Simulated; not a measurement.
# NiO2 (R-3m): notebook, part 2 of 2

The steps go on from the part before.

### 4 Single point, LDA, collinear spin, ferromagnetic start, 15.20 Å³/atom (volume scaled by 0.96)

input.yaml

```yaml
crystal:
  lattice:
    - [1.3831788867, 0.7985787026, 6.8800359748]
    - [-1.3831788867, 0.7985787026, 6.8800359748]
    - [0.0, -1.5971574051, 6.8800359748]
  atoms:
    - { symbol: Ni, position: [0.0, 0.0, 0.0], spin: 1.0 }
    - { symbol: O, position: [0.378789, 0.378789, 0.378789] }
    - { symbol: O, position: [0.621211, 0.621211, 0.621211] }
hamiltonian:
  xc: lda
  pseudopotentials: { kind: paw }
magnetization:
  spin_polarized: true
kpoints:
  mp_grid: { grid: [11, 11, 11] }
scf:
  occupations: { method: fermi_dirac, width: 0.05 }
output:
  forces: true
  stress: true
  eigenvalues: true
  write_density: true
  write_potential: true
  elf: true
  volumetric_format: npy
```

Command:

```console
dft run input.yaml --threads 2 --pin off --max-ram 5632MiB --backend cpu --events-out ev --progress --plain --runs-dir out
```

Run time: 20 s. Hardware: 2 threads of Intel Xeon at 2.70GHz, shared host; peak memory 0.51 GiB.

It converged, with:

```yaml
Free_energy: -6880.9586 eV
Pressure: -3.0 GPa
Largest_force: 0.432 eV/Å
Band_gap_on_the_k_mesh: 1.26 eV, indirect (least direct gap 1.55 eV)
Net_moment: 0.00 μB per cell
Absolute_moment: 0.00 μB per cell
```

Caveat: odd divisions of the mesh miss points on the zone boundary, where band edges often lie, so the gap on the mesh can be too wide; the pressure holds a Pulay correction of +0.8 GPa for the finite cutoff; the PAW data sets come from PBE, with cores solved anew for the run's functional, which leaves a small shift of forces and pressure; the starting moments weren't kept.

### 5 Single point, LDA, collinear spin, ferromagnetic start, 15.52 Å³/atom (volume scaled by 0.98)

input.yaml: that of step 4 with these lines changed.

```diff
@@ -2,5 +2,5 @@
   lattice:
-    - [1.3831788867, 0.7985787026, 6.8800359748]
-    - [-1.3831788867, 0.7985787026, 6.8800359748]
-    - [0.0, -1.5971574051, 6.8800359748]
+    - [1.3927183529, 0.8040863159, 6.9274859982]
+    - [-1.3927183529, 0.8040863159, 6.9274859982]
+    - [0.0, -1.6081726319, 6.9274859982]
   atoms:
@@ -22,5 +22 @@
   eigenvalues: true
-  write_density: true
-  write_potential: true
-  elf: true
-  volumetric_format: npy
```

Command:

```console
dft run input.yaml --threads 2 --pin off --max-ram 5632MiB --backend cpu --events-out ev --progress --plain --runs-dir out
```

Run time: 16 s. Hardware: 2 threads of Intel Xeon at 2.70GHz, shared host; peak memory 0.5 GiB.

Results (log left out):

```yaml
Free_energy: -6880.9331 eV
Pressure: -5.6 GPa
Largest_force: 0.715 eV/Å
Band_gap_on_the_k_mesh: 1.23 eV, indirect (least direct gap 1.50 eV)
Net_moment: 0.00 μB per cell
Absolute_moment: 0.00 μB per cell
```

Caveat: odd divisions of the mesh miss points on the zone boundary, where band edges often lie, so the gap on the mesh can be too wide; the pressure holds a Pulay correction of +0.8 GPa for the finite cutoff; the PAW data sets come from PBE, with cores solved anew for the run's functional, which leaves a small shift of forces and pressure; the starting moments weren't kept.

### 6 Single point, LDA, collinear spin, ferromagnetic start, 15.83 Å³/atom

input.yaml: that of step 5 with these lines changed.

```diff
@@ -2,5 +2,5 @@
   lattice:
-    - [1.3927183529, 0.8040863159, 6.9274859982]
-    - [-1.3927183529, 0.8040863159, 6.9274859982]
-    - [0.0, -1.6081726319, 6.9274859982]
+    - [1.4021288975, 0.8095194964, 6.9742947559]
+    - [-1.4021288975, 0.8095194964, 6.9742947559]
+    - [0.0, -1.6190389928, 6.9742947559]
   atoms:
```

Potentials or basis: built-in PAW.

Command:

```console
dft run input.yaml --threads 2 --pin off --max-ram 5632MiB --backend cpu --events-out ev --progress --plain --runs-dir out
```

It took 16 s on 2 threads of Intel Xeon at 2.70GHz, shared host; peak memory 0.51 GiB.

The run converged. Its results:

| Property | Result |
| --- | --- |
| Free energy | -6880.8929 eV |
| Pressure | -7.9 GPa |
| Largest force | 0.975 eV/Å |
| Band gap on the k mesh | 1.19 eV, indirect (least direct gap 1.46 eV) |
| Net moment | 0.00 μB per cell |
| Absolute moment | 0.00 μB per cell |

Caveat: odd divisions of the mesh miss points on the zone boundary, where band edges often lie, so the gap on the mesh can be too wide; the pressure holds a Pulay correction of +0.8 GPa for the finite cutoff; the PAW data sets come from PBE, with cores solved anew for the run's functional, which leaves a small shift of forces and pressure; the starting moments weren't kept.

### 7 Single point, LDA, collinear spin, ferromagnetic start, 16.15 Å³/atom (volume scaled by 1.02)

input.yaml: that of step 6 with these lines changed.

```diff
@@ -2,5 +2,5 @@
   lattice:
-    - [1.4021288975, 0.8095194964, 6.9742947559]
-    - [-1.4021288975, 0.8095194964, 6.9742947559]
-    - [0.0, -1.6190389928, 6.9742947559]
+    - [1.41141479, 0.8148807089, 7.0204834845]
+    - [-1.41141479, 0.8148807089, 7.0204834845]
+    - [0.0, -1.6297614178, 7.0204834845]
   atoms:
```

Command:

```console
dft run input.yaml --threads 2 --pin off --max-ram 5632MiB --backend cpu --events-out ev --progress --plain --runs-dir out
```

It took 17 s on 2 threads of Intel Xeon at 2.70GHz, shared host; peak memory 0.51 GiB.

It converged, with:

```yaml
Free_energy: -6880.8396 eV
Pressure: -10.0 GPa
Largest_force: 1.214 eV/Å
Band_gap_on_the_k_mesh: 1.16 eV, indirect (least direct gap 1.42 eV)
Net_moment: 0.00 μB per cell
Absolute_moment: 0.00 μB per cell
```

Caveat: odd divisions of the mesh miss points on the zone boundary, where band edges often lie, so the gap on the mesh can be too wide; the pressure holds a Pulay correction of +0.8 GPa for the finite cutoff; the PAW data sets come from PBE, with cores solved anew for the run's functional, which leaves a small shift of forces and pressure; forces of over 1 eV/Å show positions far from the minimum, so gaps and moduli don't describe the material at rest; the starting moments weren't kept.

### 8 Single point, LDA, collinear spin, ferromagnetic start, 16.47 Å³/atom (volume scaled by 1.04)

input.yaml: that of step 7 with these lines changed.

```diff
@@ -2,5 +2,5 @@
   lattice:
-    - [1.41141479, 0.8148807089, 7.0204834845]
-    - [-1.41141479, 0.8148807089, 7.0204834845]
-    - [0.0, -1.6297614178, 7.0204834845]
+    - [1.4205800779, 0.8201722904, 7.066072317]
+    - [-1.4205800779, 0.8201722904, 7.066072317]
+    - [0.0, -1.6403445807, 7.066072317]
   atoms:
```

Command:

```console
dft run input.yaml --threads 2 --pin off --max-ram 5632MiB --backend cpu --events-out ev --progress --plain --runs-dir out
```

Run time: 17 s. Hardware: 2 threads of Intel Xeon at 2.70GHz, shared host; peak memory 0.51 GiB.

Results (log left out):

```yaml
Free_energy: -6880.7748 eV
Pressure: -11.8 GPa
Largest_force: 1.432 eV/Å
Band_gap_on_the_k_mesh: 1.13 eV, indirect (least direct gap 1.38 eV)
Net_moment: 0.00 μB per cell
Absolute_moment: 0.00 μB per cell
```

Caveat: odd divisions of the mesh miss points on the zone boundary, where band edges often lie, so the gap on the mesh can be too wide; the pressure holds a Pulay correction of +0.8 GPa for the finite cutoff; the PAW data sets come from PBE, with cores solved anew for the run's functional, which leaves a small shift of forces and pressure; forces of over 1 eV/Å show positions far from the minimum, so gaps and moduli don't describe the material at rest; the starting moments weren't kept.

### 9 Single point, LDA, collinear spin, ferromagnetic start, 16.78 Å³/atom (volume scaled by 1.06)

input.yaml: that of step 8 with these lines changed.

```diff
@@ -2,5 +2,5 @@
   lattice:
-    - [1.4205800779, 0.8201722904, 7.066072317]
-    - [-1.4205800779, 0.8201722904, 7.066072317]
-    - [0.0, -1.6403445807, 7.066072317]
+    - [1.4296286026, 0.8253964585, 7.1110803605]
+    - [-1.4296286026, 0.8253964585, 7.1110803605]
+    - [0.0, -1.6507929171, 7.1110803605]
   atoms:
```

Potentials or basis: built-in PAW.

Command:

```console
dft run input.yaml --threads 2 --pin off --max-ram 5632MiB --backend cpu --events-out ev --progress --plain --runs-dir out
```

Wall time 18 s (2 threads of Intel Xeon at 2.70GHz, shared host); peak memory 0.52 GiB.

The run converged. Its results:

```yaml
Free_energy: -6880.6996 eV
Pressure: -13.5 GPa
Largest_force: 1.633 eV/Å
Band_gap_on_the_k_mesh: 1.10 eV, indirect (least direct gap 1.34 eV)
Net_moment: 0.00 μB per cell
Absolute_moment: 0.00 μB per cell
```

Caveat: odd divisions of the mesh miss points on the zone boundary, where band edges often lie, so the gap on the mesh can be too wide; the pressure holds a Pulay correction of +0.7 GPa for the finite cutoff; the PAW data sets come from PBE, with cores solved anew for the run's functional, which leaves a small shift of forces and pressure; forces of over 1 eV/Å show positions far from the minimum, so gaps and moduli don't describe the material at rest; the starting moments weren't kept.

### 10 Equation of state, LDA, collinear spin, ferromagnetic start

Potentials or basis: built-in PAW.

This step only gathers the single runs of the series.

Results:

```yaml
Equilibrium_volume: "14.88 Å³/atom (rough: see the caveat)"
Bulk_modulus_at_fixed_shape_and_positions: 147 GPa (rough)
```

Energy against volume, from the lowest point:
| volume (Å³/atom) | energy (meV/atom) |
| --- | --- |
| 14.882 | 0.00 |
| 15.199 | 3.02 |
| 15.516 | 11.54 |
| 15.832 | 24.93 |
| 16.149 | 42.69 |
| 16.466 | 64.29 |
| 16.782 | 89.35 |

Caveat: the minimum lies near or beyond the end of the volumes run; the cell was scaled at fixed shape and fractional positions, which overstates the stiffness of a crystal with free parameters, most of all of layers and chains.
